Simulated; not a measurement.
# YAl3: which structure is lowest

Which of 2 starting structures gives the lowest energy for YAl3? Each is relaxed alike.

Method: DFT PBE, scalar-relativistic, plane waves, PAW.

1 further run of the same task is left out (it didn't finish).

## Step 1: The starting structure

It takes space group R-3m (No. 166, trigonal). The conventional cell has a = 6.202 Å, b = 6.202 Å, c = 20.963 Å, α = 90.00°, β = 90.00°, γ = 120.00°. Around Y (site symmetry 3m) lie 12 Al at 3.02 to 3.11 Å. Y (site symmetry -3m) is surrounded by 12 Al at 3.08 to 3.10 Å. Al (site symmetry m) is surrounded by 6 Al at 2.69 to 2.86 Å and 4 Y at 3.02 to 3.11 Å. Al (site symmetry 2/m) is surrounded by 8 Al at 2.86 to 3.10 Å and 4 Y at 3.02 to 3.10 Å.

As a file:

```
Y Al
1.0
     3.10112    1.79043    6.98782
    -3.10112    1.79043    6.98782
     0.00000   -3.58086    6.98782
Y Al
3 9
Direct
  0.78277 0.78277 0.78277
  0.21723 0.21723 0.21723
  0.00000 0.00000 0.00000
  0.70092 0.70092 0.26730
  0.70092 0.26730 0.70092
  0.26730 0.70092 0.70092
  0.50000 0.50000 0.00000
  0.00000 0.50000 0.50000
  0.50000 0.00000 0.50000
  0.29908 0.73270 0.29908
  0.29908 0.29908 0.73270
  0.73270 0.29908 0.29908
```

This is candidate A: structure listed in a database for this formula (R-3m, No. 166).

## Step 2: Probe: one point at the start (candidate A)

Input file input.yaml:

```yaml
crystal:
  lattice:
    - [3.1011178418, 1.7904312207, 6.9878228541]
    - [-3.1011178418, 1.7904312207, 6.9878228541]
    - [0.0, -3.5808624415, 6.9878228541]
  atoms:
    - { symbol: "Y", position: [0.78277218, 0.78277218, 0.78277218] }
    - { symbol: "Y", position: [0.21722782, 0.21722782, 0.21722782] }
    - { symbol: "Y", position: [0.0, 0.0, 0.0] }
    - { symbol: Al, position: [0.70092464, 0.70092464, 0.26729717] }
    - { symbol: Al, position: [0.70092464, 0.26729717, 0.70092464] }
    - { symbol: Al, position: [0.26729717, 0.70092464, 0.70092464] }
    - { symbol: Al, position: [0.5, 0.5, 0.0] }
    - { symbol: Al, position: [0.0, 0.5, 0.5] }
    - { symbol: Al, position: [0.5, 0.0, 0.5] }
    - { symbol: Al, position: [0.29907536, 0.73270283, 0.29907536] }
    - { symbol: Al, position: [0.29907536, 0.29907536, 0.73270283] }
    - { symbol: Al, position: [0.73270283, 0.29907536, 0.29907536] }
basis:
  ecutwfc: 420
kpoints:
  mp_grid: { grid: [6, 6, 6] }
hamiltonian:
  xc: pbe
scf:
  occupations: { method: gaussian, width: 0.1 }
  lower_state_search: "off"
output:
  forces: true
  stress: true
  eigenvalues: true
```

Run with:

```sh
> dft run input.yaml --threads 1 --pin off --max-ram 2560MiB --backend cpu --events-out ev --progress --plain --runs-dir out
```

The log of the run, shortened:

```text
Warning: RAYON_NUM_THREADS=1 ignored (pool sized by the plan → 1); use --threads N
[...]
Pseudopotentials: kind: paw
Pseudopotential: Y, paw, valence charge 11, recommended cutoff 420 eV (normal), Y.paw
Pseudopotential: Al, paw, valence charge 3, recommended cutoff 420 eV (normal), Al.paw
Functional definition: PBE
[...]
Crystal: 12 atoms, lattice volume = 232.793 Å³
Basis set: ecut = 420 eV, 4583 PW (Γ), exchange–correlation on 108×108×108 points (8 copies of the dense FFT grid, shifted against one another)
Bands: 42, of which v1, the nominal top of the filled ones, is band 30 counted from 1 (29 counted from 0)
Symmetry: 12 space group operations
Space group: R-3m (ITA 166), of the structure as read, at distance tolerance 6.2e-5 Å
k-points: 32 of 216
[...]
SCF iter   1: F=—  HF=-16388.799828 eV  |F-HF|=—  |Δ(HF+E_count)|=         —  Δρ=1.71e-3  dr2=2.41e-2  ethr=1.77e-3  ⟨swp⟩=7.5  Hψ=6448  notcnv=0  defer=2
[...]
SCF iter   6: F=-16388.796891 eV  HF=-16388.796891 eV  |F-HF|=7.97e-9  |Δ(HF+E_count)|=   1.50e-7  Δρ=2.06e-6  dr2=1.75e-8  ethr=1.67e-10  ⟨swp⟩=11.1  Hψ=5991  notcnv=0
[...]
SCF converged after 6 iterations
Free energy (F): -16388.796891 eV
[...]
E sigma→0 (E₀):  -16388.786743 eV
Entropy (-TS):   -0.020296 eV (-1.691 meV/atom)
Fermi energy:    8.865769 eV
[...]
--- Forces (eV/Å), atoms counted from 1 ---
  atom   1  Y     -0.00000000     0.00000000    -0.01520390
  atom   2  Y      0.00000000    -0.00000000     0.01520390
  atom   3  Y      0.00000000     0.00000000     0.00000000
  atom   4  Al     0.00000000     0.13498903     0.02872053
  atom   5  Al     0.11690393    -0.06749451     0.02872053
  atom   6  Al    -0.11690393    -0.06749451     0.02872053
  atom   7  Al     0.00000000     0.00000000     0.00000000
  atom   8  Al     0.00000000     0.00000000    -0.00000000
[...]
--- Stress (GPa, compression-positive) ---
        0.878405      -0.000000      -0.000000
       -0.000000       0.878405      -0.000000
       -0.000000      -0.000000       1.063212
  P = ⅓ Tr σ = 0.9400 GPa (9.400 kbar)
--- Band table (eV; the first three rows and the last of 32) ---
[...]
```

It took 17 s on 1 thread of Arm Neoverse V1, shared host; peak memory 0.59 GiB.

Read-out: pressure 0.9 GPa, largest force 0.14 eV/Å, gap on this mesh none (metal).

## Step 3: Relaxing cell and atoms (candidate A)

input.yaml: that of step 2 with these lines changed.

```diff
@@ -26,3 +26,2 @@
   occupations: { method: gaussian, width: 0.1 }
-  lower_state_search: "off"
 output:
@@ -31 +30,6 @@
   eigenvalues: true
+relax:
+  adjacent_minimum: "off"
+  f_tol: 0.01
+  max_steps: 80
+  cell: { stress_tol: 0.05 }
```

Run with:

```sh
> dft run input.yaml --threads 1 --pin off --max-ram 2560MiB --backend cpu --events-out ev --progress --plain --runs-dir out
```

The log of the run:

```text
Warning: RAYON_NUM_THREADS=1 ignored (pool sized by the plan → 1); use --threads N
Engine: dft, aarch64-unknown-linux-gnu
[... 4 set-up lines as earlier in the session ...]
  parameter kappa = 0.804
  parameter beta = 0.06672455060314922
  exchange = pbe_x(kappa = kappa, mu = beta*pi^2/3)
  correlation = pbe_c(beta = beta)
Crystal: 12 atoms, lattice volume = 232.793 Å³
Basis set: ecut = 420 eV, 4583 PW (Γ), exchange–correlation on 108×108×108 points (8 copies of the dense FFT grid, shifted against one another)
Bands: 42, of which v1, the nominal top of the filled ones, is band 30 counted from 1 (29 counted from 0)
[... 2 set-up lines as earlier in the session ...]
k-points: 32 of 216
Non-local potential: Y, projectors of the file, l = 0: 3, l = 1: 2, l = 2: 2, l = 3: 1
Non-local potential: Al, projectors of the file, l = 0: 2, l = 1: 2, l = 2: 1
PAW form: soft (Blöchl's): semilocal exchange-correlation on the pseudo side does not see the compensation charge
PAW one-centre angular grid: Y, 590 points (default); XC on 64 Gauss nodes
PAW one-centre angular grid: Al, 110 points (default); XC on 64 Gauss nodes
Initial density: superposition of atomic densities (neutral atoms: chi_scale 0, normalization atom), corrected by the library's trained network
Initial wavefunctions: pseudopotential atomic-orbital guess
Functional: x = pbe(κ = 0.804, μ = 0.2195149727645171), c = pbe(β = 0.06672455060314922)
SCF iter   1: F=—  HF=-16388.799828 eV  |F-HF|=—  |Δ(HF+E_count)|=         —  Δρ=1.71e-3  dr2=2.41e-2  ethr=1.77e-3  ⟨swp⟩=7.5  Hψ=6448  notcnv=0  defer=2
preconditioner: auto → Kerker (q_TF=auto, 2.176 Å⁻¹)  [metal: Δε(μ)=0.017 eV  Ē_g=5.605 eV  σ=0.100 eV  W_gap=0.09  n_scr=34 (ndim 8)  ℏωp=14.6 eV  f_vac=0.000  D(μ)=4.01/eV (n_scr^D=20)]
SCF iter   2: F=—  HF=-16388.798275 eV  |F-HF|=—  |Δ(HF+E_count)|=   1.55e-3  Δρ=1.03e-3  dr2=8.73e-3  ethr=4.01e-5  ⟨swp⟩=1.5  Hψ=1674  notcnv=0  defer=2
SCF iter   3: F=—  HF=-16388.796935 eV  |F-HF|=—  |Δ(HF+E_count)|=   1.34e-3  Δρ=1.95e-4  dr2=2.33e-4  ethr=1.46e-5  ⟨swp⟩=2.0  Hψ=1688  notcnv=0  defer=2
SCF iter   4: F=—  HF=-16388.796892 eV  |F-HF|=—  |Δ(HF+E_count)|=   4.30e-5  Δρ=7.93e-5  dr2=1.99e-5  ethr=3.88e-7  ⟨swp⟩=2.1  Hψ=1789  notcnv=0  defer=2
SCF iter   5: F=—  HF=-16388.796891 eV  |F-HF|=—  |Δ(HF+E_count)|=   2.09e-7  Δρ=1.42e-5  dr2=9.42e-7  ethr=3.32e-8  ⟨swp⟩=2.5  Hψ=1724  notcnv=0  defer=2
SCF iter   6: F=-16388.796891 eV  HF=-16388.796891 eV  |F-HF|=7.94e-9  |Δ(HF+E_count)|=   1.50e-7  Δρ=2.06e-6  dr2=1.75e-8  ethr=1.67e-10  ⟨swp⟩=11.2  Hψ=5992  notcnv=0
SCF 1 converged in 6 iterations: F = -16388.796891 eV  dr2 = 1.75e-8
relax step   1: F+E_penalty+E_count = -16388.79689119 eV  Δ(F+E_penalty+E_count) = +0.000e0 eV  max|allowed force component| = 1.350e-1 eV/Å  Δτ_max = 0.0000 Å  P = +0.940 GPa  Ω = 232.793 Å³  (6 SCF iters, dr2 threshold 1.00e-7 eV, accepted)
Crystal: 12 atoms, lattice volume = 236.752 Å³
Basis set: ecut = 420 eV, 4655 PW (Γ), exchange–correlation on 108×108×108 points (8 copies of the dense FFT grid, shifted against one another)
Initial density: handed on by an earlier stage of this run
Initial wavefunctions: those handed on with the density
iter 1 solved again at ethr=1.59e-5 eV; its pass at ethr=3.10e-3 eV (dr2=9.54e-3 eV) is discarded
SCF iter   1: F=—  HF=-16388.808102 eV  |F-HF|=—  |Δ(HF+E_count)|=         —  Δρ=8.38e-4  dr2=9.58e-3  ethr=1.59e-5  ⟨swp⟩=1.5  Hψ=6465  notcnv=0
preconditioner: auto → Kerker (q_TF=auto, 2.170 Å⁻¹)  [metal: Δε(μ)=0.021 eV  Ē_g=5.530 eV  σ=0.100 eV  W_gap=0.12  n_scr=34 (ndim 8)  ℏωp=14.5 eV  f_vac=0.000  D(μ)=4.21/eV (n_scr^D=22)]
SCF iter   2: F=—  HF=-16388.806651 eV  |F-HF|=—  |Δ(HF+E_count)|=   1.45e-3  Δρ=4.86e-4  dr2=3.02e-3  ethr=1.59e-5  ⟨swp⟩=1.0  Hψ=1344  notcnv=0
SCF iter   3: F=—  HF=-16388.806043 eV  |F-HF|=—  |Δ(HF+E_count)|=   6.08e-4  Δρ=6.40e-5  dr2=1.26e-5  ethr=5.03e-6  ⟨swp⟩=2.0  Hψ=1657  notcnv=0
SCF iter   4: F=—  HF=-16388.806065 eV  |F-HF|=—  |Δ(HF+E_count)|=   2.21e-5  Δρ=1.49e-5  dr2=5.81e-7  ethr=2.00e-9  ⟨swp⟩=9.0  Hψ=6152  notcnv=0
SCF iter   5: F=-16388.806065 eV  HF=-16388.806065 eV  |F-HF|=1.02e-8  |Δ(HF+E_count)|=   9.46e-8  Δρ=2.31e-6  dr2=2.14e-8  ethr=9.68e-10  ⟨swp⟩=2.0  Hψ=3839  notcnv=0
SCF 2 converged in 5 iterations: F = -16388.806065 eV  dr2 = 2.14e-8
relax step   2: F+E_penalty+E_count = -16388.80606503 eV  Δ(F+E_penalty+E_count) = -9.174e-3 eV  max|allowed force component| = 2.228e-2 eV/Å  Δτ_max = 0.0106 Å  P = -0.501 GPa  Ω = 236.752 Å³  energy of the carried Pulay correction = -1.056e-3 eV  (5 SCF iters, dr2 threshold 1.20e-6 eV, accepted)
Crystal: 12 atoms, lattice volume = 235.171 Å³
Basis set: ecut = 420 eV, 4625 PW (Γ), exchange–correlation on 108×108×108 points (8 copies of the dense FFT grid, shifted against one another)
iter 1 solved again at ethr=2.06e-6 eV; its pass at ethr=3.10e-3 eV (dr2=1.23e-3 eV) is discarded
SCF iter   1: F=—  HF=-16388.810098 eV  |F-HF|=—  |Δ(HF+E_count)|=         —  Δρ=3.72e-4  dr2=1.44e-3  ethr=2.06e-6  ⟨swp⟩=2.2  Hψ=6302  notcnv=0
preconditioner: auto → Kerker (q_TF=auto, 2.173 Å⁻¹)  [metal: Δε(μ)=0.009 eV  Ē_g=5.548 eV  σ=0.100 eV  W_gap=0.05  n_scr=34 (ndim 8)  ℏωp=14.5 eV  f_vac=0.000  D(μ)=4.13/eV (n_scr^D=20)]
SCF iter   2: F=—  HF=-16388.809858 eV  |F-HF|=—  |Δ(HF+E_count)|=   2.40e-4  Δρ=2.15e-4  dr2=4.49e-4  ethr=2.06e-6  ⟨swp⟩=1.0  Hψ=1344  notcnv=0
SCF iter   3: F=—  HF=-16388.809752 eV  |F-HF|=—  |Δ(HF+E_count)|=   1.06e-4  Δρ=3.22e-5  dr2=4.23e-6  ethr=7.49e-7  ⟨swp⟩=2.0  Hψ=1782  notcnv=0
SCF iter   4: F=-16388.809751 eV  HF=-16388.809751 eV  |F-HF|=4.29e-8  |Δ(HF+E_count)|=   1.38e-6  Δρ=7.02e-6  dr2=1.30e-7  ethr=1.07e-9  ⟨swp⟩=7.2  Hψ=5714  notcnv=0
SCF 3 converged in 4 iterations: F = -16388.809751 eV  dr2 = 1.30e-7
relax step   3: F+E_penalty+E_count = -16388.80975101 eV  Δ(F+E_penalty+E_count) = -3.686e-3 eV  max|allowed force component| = 1.142e-2 eV/Å  Δτ_max = 0.0047 Å  P = -0.041 GPa  Ω = 235.171 Å³  energy of the carried Pulay correction = -6.366e-4 eV  (4 SCF iters, dr2 threshold 6.41e-7 eV, accepted)
Crystal: 12 atoms, lattice volume = 234.986 Å³
iter 1 solved again at ethr=3.49e-7 eV; its pass at ethr=3.10e-3 eV (dr2=2.10e-4 eV) is discarded
SCF iter   1: F=—  HF=-16388.810043 eV  |F-HF|=—  |Δ(HF+E_count)|=         —  Δρ=1.77e-4  dr2=2.37e-4  ethr=3.49e-7  ⟨swp⟩=2.0  Hψ=6239  notcnv=0
preconditioner: auto → Kerker (q_TF=auto, 2.173 Å⁻¹)  [metal: Δε(μ)=0.034 eV  Ē_g=5.552 eV  σ=0.100 eV  W_gap=0.19  n_scr=34 (ndim 8)  ℏωp=14.5 eV  f_vac=0.000  D(μ)=4.13/eV (n_scr^D=20)]
SCF iter   2: F=—  HF=-16388.810003 eV  |F-HF|=—  |Δ(HF+E_count)|=   3.96e-5  Δρ=9.99e-5  dr2=7.05e-5  ethr=3.49e-7  ⟨swp⟩=1.0  Hψ=1344  notcnv=0
SCF iter   3: F=—  HF=-16388.809883 eV  |F-HF|=—  |Δ(HF+E_count)|=   1.20e-4  Δρ=1.72e-5  dr2=1.59e-6  ethr=1.18e-7  ⟨swp⟩=2.0  Hψ=1707  notcnv=0
SCF iter   4: F=—  HF=-16388.809991 eV  |F-HF|=—  |Δ(HF+E_count)|=   1.08e-4  Δρ=3.61e-6  dr2=3.53e-8  ethr=2.65e-9  ⟨swp⟩=2.0  Hψ=1782  notcnv=0
SCF iter   5: F=-16388.809991 eV  HF=-16388.809991 eV  |F-HF|=1.02e-9  |Δ(HF+E_count)|=   3.59e-9  Δρ=6.91e-7  dr2=1.89e-9  ethr=1.49e-11  ⟨swp⟩=5.2  Hψ=4509  notcnv=0
SCF 4 converged in 5 iterations: F = -16388.809991 eV  dr2 = 1.89e-9
relax step   4: F+E_penalty+E_count = -16388.80999086 eV  Δ(F+E_penalty+E_count) = -2.398e-4 eV  max|allowed force component| = 2.351e-3 eV/Å  Δτ_max = 0.0029 Å  P = -0.008 GPa  Ω = 234.986 Å³  energy of the carried Pulay correction = -5.874e-4 eV  (5 SCF iters, dr2 threshold 8.94e-9 eV, accepted)
Initial wavefunctions: pseudopotential atomic-orbital guess (no wavefunctions were taken with the density)
iter 1 solved again at ethr=5.21e-7 eV; its pass at ethr=3.10e-3 eV (dr2=3.13e-4 eV) is discarded
SCF iter   1: F=—  HF=-16388.810645 eV  |F-HF|=—  |Δ(HF+E_count)|=         —  Δρ=9.54e-6  dr2=2.04e-8  ethr=5.21e-7  ⟨swp⟩=3.0  Hψ=9434  notcnv=0
eigensolver tolerance schedule: the retry pair's looser diagonalisation over-reported the residual by 15338.74 of it (diagonalisation noise at an unbounded share of the residual, at the tolerance the schedule requests for it); recorded, not acted on — ethr = c·dr2/N_el stays at c = 1.0e-1
preconditioner: auto → Kerker (q_TF=auto, 2.173 Å⁻¹)  [metal: Δε(μ)=0.033 eV  Ē_g=5.553 eV  σ=0.100 eV  W_gap=0.18  n_scr=34 (ndim 8)  ℏωp=14.5 eV  f_vac=0.000  D(μ)=4.12/eV (n_scr^D=20)]
SCF iter   2: F=—  HF=-16388.810654 eV  |F-HF|=—  |Δ(HF+E_count)|=   9.28e-6  Δρ=4.91e-6  dr2=6.06e-9  ethr=3.40e-11  ⟨swp⟩=3.0  Hψ=2796  notcnv=0
SCF iter   3: F=—  HF=-16388.810654 eV  |F-HF|=—  |Δ(HF+E_count)|=   8.40e-8  Δρ=5.82e-7  dr2=3.78e-10  ethr=1.01e-11  ⟨swp⟩=2.0  Hψ=1929  notcnv=0
SCF iter   4: F=-16388.810654 eV  HF=-16388.810654 eV  |F-HF|=0.00e0  |Δ(HF+E_count)|=  6.66e-10  Δρ=1.93e-7  dr2=8.88e-11  ethr=1.00e-12  ⟨swp⟩=7.6  Hψ=4742  notcnv=0
SCF 5 converged in 4 iterations: F = -16388.810654 eV  dr2 = 8.88e-11
relax step   5: F+E_penalty+E_count = -16388.81065420 eV  Δ(F+E_penalty+E_count) = -6.633e-4 eV  max|allowed force component| = 2.372e-3 eV/Å  Δτ_max = 0.0000 Å  P = -0.003 GPa  Ω = 234.986 Å³  stress off target by 4.03e-3 GPa  SCF on the basis re-selected at this cell (its energy is not comparable with the rows above)  (4 SCF iters)
basis re-selected at this cell: Δ(F+E_penalty+E_count) = -6.633e-4 eV, ΔP = +0.005 GPa vs the last step (what re-selecting the basis moved, of the pressure what is left beyond the Pulay correction that the steps carried, after the strain that the cell walked since its last selection, with what the two solves' SCF thresholds leave and, on support functions, any second-order correction that the steps lacked; it is no measure of the basis error at this ecutwfc). This SCF's stress stands 4.03e-3 GPa from its target on what of the cell is left free (relax.cell.stress_tol is 5.00e-2 GPa) and its largest allowed force component is 2.37e-3 eV/Å (relax.f_tol is 1.00e-2 eV/Å): within both
SCF converged after 4 iterations
Free energy (F): -16388.810654 eV
Harris-Foulkes:  -16388.810654 eV  (|F-HF|=0.00e0)
Internal energy: -16388.790050 eV  (E = F + TS)
E sigma→0 (E₀):  -16388.800352 eV
Entropy (-TS):   -0.020604 eV (-1.717 meV/atom)
Fermi energy:    8.775812 eV
--- Per-component energies (eV) ---
  E_band       = -251.550774
  E_kinetic    = 1122.879516
  E_local      = -2068.602868  (includes V_loc(G=0)·N_el)
  E_nonlocal   = 244.063395
  E_hartree    = 751.816256
  E_xc         = -879.044970
  E_vxc        = -859.978826  (∫ρ·V_xc dr)
  E_paw        = -12683.230954  (= ΣΔE_a)
  E_vpaw       = -193.544205  (= ΣTr[D̂ρ^β])
  E_aug_tail   = -0.000009  (compensation charges beyond the density's cutoff)
  E_ewald      = -2876.670415
  E_smearing   = -0.020604  (= −TS)
  E_closure    = 0.000000  (closes the sum)
  Σ components = -16388.810654   (vs F -16388.810654, Δ=0.00e0)
--- Forces (eV/Å), atoms counted from 1 ---
  atom   1  Y     -0.00000000     0.00000000    -0.00237173
  atom   2  Y      0.00000000    -0.00000000     0.00237173
  atom   3  Y      0.00000000     0.00000000    -0.00000000
  atom   4  Al     0.00000000     0.00217728     0.00049537
  atom   5  Al     0.00188558    -0.00108864     0.00049537
  atom   6  Al    -0.00188558    -0.00108864     0.00049537
  atom   7  Al    -0.00000000     0.00000000     0.00000000
  atom   8  Al    -0.00000000     0.00000000     0.00000000
  atom   9  Al     0.00000000     0.00000000     0.00000000
  atom  10  Al    -0.00188558     0.00108864    -0.00049537
  atom  11  Al    -0.00000000    -0.00217728    -0.00049537
  atom  12  Al     0.00188558     0.00108864    -0.00049537
  max |Σ_I F_I| component: 3.04e-18 eV/Å
--- Stress (GPa, compression-positive) ---
       -0.003229      -0.000000      -0.000000
       -0.000000      -0.003229       0.000000
       -0.000000       0.000000      -0.004031
  P = ⅓ Tr σ = -0.0035 GPa (-0.035 kbar)
--- Band table (eV; the first three rows and the last of 32) ---
  k-point 0: bands = ["-33.3822", "-33.2509", "-33.2459", "-13.5048", "-13.4697", "-13.4697", "-13.3784", "-13.3746", "-13.3746", "-13.3460", "-13.3348", "-13.3348", "-0.6634", "2.1465", "2.2723", "3.8552", "3.8552", "4.0366", "4.0366", "5.2259", "5.8192", "5.8287", "5.8287", "6.4781", "6.4781", "6.7616", "8.0252", "8.0252", "8.2414", "8.2414", "8.5020", "9.6851", "9.7084", "9.7084", "10.3195", "10.4683", "11.2803", "11.2803", "11.6759", "12.0812", "12.0812", "12.5467"]
  k-point 1: bands = ["-33.3821", "-33.2506", "-33.2462", "-13.5053", "-13.4722", "-13.4704", "-13.3782", "-13.3762", "-13.3738", "-13.3458", "-13.3353", "-13.3331", "-0.5161", "1.9549", "2.5343", "3.2065", "3.8284", "3.9344", "4.0029", "5.3126", "5.8681", "5.9910", "5.9960", "6.5413", "6.7394", "7.1259", "7.3117", "7.7337", "8.4947", "8.6703", "8.9135", "9.4911", "9.6140", "9.6775", "10.1689", "10.7453", "11.0386", "11.3739", "11.7934", "11.9567", "12.1669", "12.2215"]
  k-point 2: bands = ["-33.3821", "-33.2498", "-33.2469", "-13.5060", "-13.4757", "-13.4716", "-13.3801", "-13.3794", "-13.3763", "-13.3421", "-13.3345", "-13.3301", "-0.1226", "1.6714", "2.4851", "2.7210", "3.8033", "3.9159", "4.0401", "4.8612", "5.3826", "6.0143", "6.5064", "6.8396", "7.3103", "7.4937", "7.7426", "7.9549", "8.1972", "8.5641", "9.0604", "9.6372", "9.7981", "9.9587", "10.2291", "10.6269", "11.0409", "11.1765", "11.3381", "11.6198", "11.7419", "12.1506"]
  k-point 31: bands = ["-33.3821", "-33.2509", "-33.2459", "-13.4996", "-13.4714", "-13.4714", "-13.3755", "-13.3702", "-13.3702", "-13.3547", "-13.3375", "-13.3375", "0.0060", "0.2279", "3.4408", "3.4408", "4.7061", "4.7928", "5.1559", "5.1559", "5.2615", "5.2615", "5.6254", "6.4036", "6.6351", "6.6351", "7.2612", "7.4822", "7.4822", "7.5501", "7.5501", "10.3592", "10.8675", "11.0106", "11.0218", "11.0218", "11.1427", "11.1427", "11.7487", "12.1682", "12.1884", "12.1884"]
--- Relaxed structure (4 steps of the walk, 4 accepted, 1 SCFs on fresh bases) ---
  F+E_penalty+E_count = -16388.81065420 eV   max|allowed force component| = 2.372e-3 eV/Å   (the final SCF, on the basis selected at the relaxed cell)
  cell:  # Å, volume = 234.9862 Å³
    - [3.1041823158486723, 1.7922004956521158, 7.039752342820047]
    - [-3.1041823158486723, 1.7922004956521158, 7.039752342820047]
    - [2.388079627327263e-33, -3.584400991354604, 7.0397523428072235]
  atoms:
    - { symbol: Y, position: [0.7822475636017439, 0.7822475636017439, 0.7822475636017436] }
    - { symbol: Y, position: [0.21775243639825645, 0.21775243639825645, 0.21775243639825645] }
    - { symbol: Y, position: [3.6940049412144685e-21, -5.45754228264748e-20, 2.502209576829173e-20] }
    - { symbol: Al, position: [0.7024693998342483, 0.7024693998342483, 0.26419673917904946] }
    - { symbol: Al, position: [0.7024693998342484, 0.2641967391790499, 0.7024693998342484] }
    - { symbol: Al, position: [0.2641967391790499, 0.7024693998342484, 0.7024693998342484] }
    - { symbol: Al, position: [0.49999999999999994, 0.49999999999999994, 0.0] }
    - { symbol: Al, position: [5.551115123125783e-17, 0.5, 0.49999999999999994] }
    - { symbol: Al, position: [0.5, 5.551115123125783e-17, 0.49999999999999994] }
    - { symbol: Al, position: [0.29753060016575184, 0.7358032608209504, 0.2975306001657517] }
    - { symbol: Al, position: [0.29753060016575184, 0.29753060016575184, 0.7358032608209504] }
    - { symbol: Al, position: [0.7358032608209504, 0.29753060016575184, 0.2975306001657517] }
```

It took 1.9 min on 1 thread of Arm Neoverse V1, shared host; peak memory 0.62 GiB.

The steps of the relaxation:

| step | energy from step 1 (eV/cell) | largest force component (eV/Å) | pressure (GPa) | volume (Å³) |
| --- | --- | --- | --- | --- |
| 1 | 0.0000 | 0.1350 | 0.94 | 232.79 |
| 2 | -0.0092 | 0.0223 | -0.50 | 236.75 |
| 3 | -0.0129 | 0.0114 | -0.04 | 235.17 |
| 4 | -0.0131 | 0.0024 | -0.01 | 234.99 |
| 5 | -0.0138 | 0.0024 | 0.00 | 234.99 |

Step 1 is the start. Step 5 repeats the geometry before it on a plane-wave basis chosen anew for that cell, so its energy need not be comparable with the rows above.

Lengths and angles in the start's conventional setting:

|  | before | after | change |
| --- | --- | --- | --- |
| a (Å) | 6.202 | 6.208 | +0.1 % |
| b (Å) | 6.202 | 6.208 | +0.1 % |
| c (Å) | 20.963 | 21.119 | +0.7 % |
| volume (Å³/atom) | 19.40 | 19.58 | +0.9 % |
| shortest distance (Å) | 2.689 | 2.721 | +1.2 % |
| space group (0.01 Å) | R-3m | R-3m | same |

Forces and stress were held to the start's 12 operations: a distortion of lower symmetry was not tested.

(Continued in part 2 of 2.)
